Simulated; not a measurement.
**TePb2S under changes of volume**

One of the cells (31.041 Å³/atom); the others are scaled copies at fixed shape and fractional positions:

```
CELL_PARAMETERS angstrom
2.22198 1.28286 7.25989
-2.22198 1.28286 7.25989
0.00000 -2.56572 7.25989
ATOMIC_POSITIONS crystal
Pb 0.25829 0.25829 0.25829
Pb 0.74171 0.74171 0.74171
Te 0.50000 0.50000 0.50000
S 0.00000 0.00000 0.00000
```

The cell comes from a database or a generator and needn't be the stable form of this composition.

* Program: an electronic-structure code
* Functional: LDA
* Potentials or basis: built-in PAW
* Cutoff: 420 eV (not typed: the program's choice for these potentials)
* k mesh: 7 × 7 × 7
* Occupations: fermi-dirac, width 0.05 eV
* Spin: no spin polarisation

| volume (Å³/atom) | energy over the lowest point (meV/atom) | pressure (GPa) | gap on the mesh (eV) | largest force (eV/Å) |
| --- | --- | --- | --- | --- |
| 29.179 | 0.00 | -1.3 | 0.50 | 0.073 |
| 29.800 | 7.04 | -2.3 | 0.55 | 0.058 |
| 30.420 | 17.77 | -3.2 | 0.60 | 0.045 |
| 31.041 | 31.78 | -4.0 | 0.64 | 0.033 |
| 31.662 | 48.68 | -4.7 | 0.69 | 0.022 |
| 32.283 | 68.16 | -5.3 | 0.72 | 0.012 |
| 32.904 | ? | ? | ? | ? |

Problem. What does the run at 32.904 Å³/atom give?

Solution. Energy over the lowest point 89.91 meV/atom; pressure -5.9 GPa; gap on the mesh 0.76 eV; largest force 0.003 eV/Å.

Worked out: A Birch-Murnaghan fit of order 3 (a polynomial in V^(-2/3)) to the other rows has its minimum at 28.48 Å³/atom, just outside them, with B0 = V·E''(V) = 57 GPa and B' = 4.6 at fixed shape and positions, which overstates the stiffness. It gives 89.90 meV/atom at 32.904 Å³/atom, against the run's 89.91, and -dE/dV = -5.9 GPa, against -5.9. 

Energies are extrapolated to zero smearing.

Caveats: odd divisions of the mesh miss points on the zone boundary, where band edges often lie, so the gap on the mesh can be too wide; spin-orbit coupling is left out, which as a rule narrows the gap of such compounds by several tenths of an eV; the PAW data sets come from PBE, with cores solved anew for the run's functional, which leaves a small shift of forces and pressure.

A mesh can miss the band edges.

Cost: 7 timed runs behind this (LDA single point; inputs of 4 atoms) took 5.1 to 9.3 s of wall time each (median 5.8 s), on 2 threads of Arm Neoverse V1. Launch command: `dft run input.yaml --threads 2 --pin off --max-ram 5632MiB --backend cpu --events-out ev --progress --plain --runs-dir out`. The hosts were shared, so the times are rough. The program was a development build.
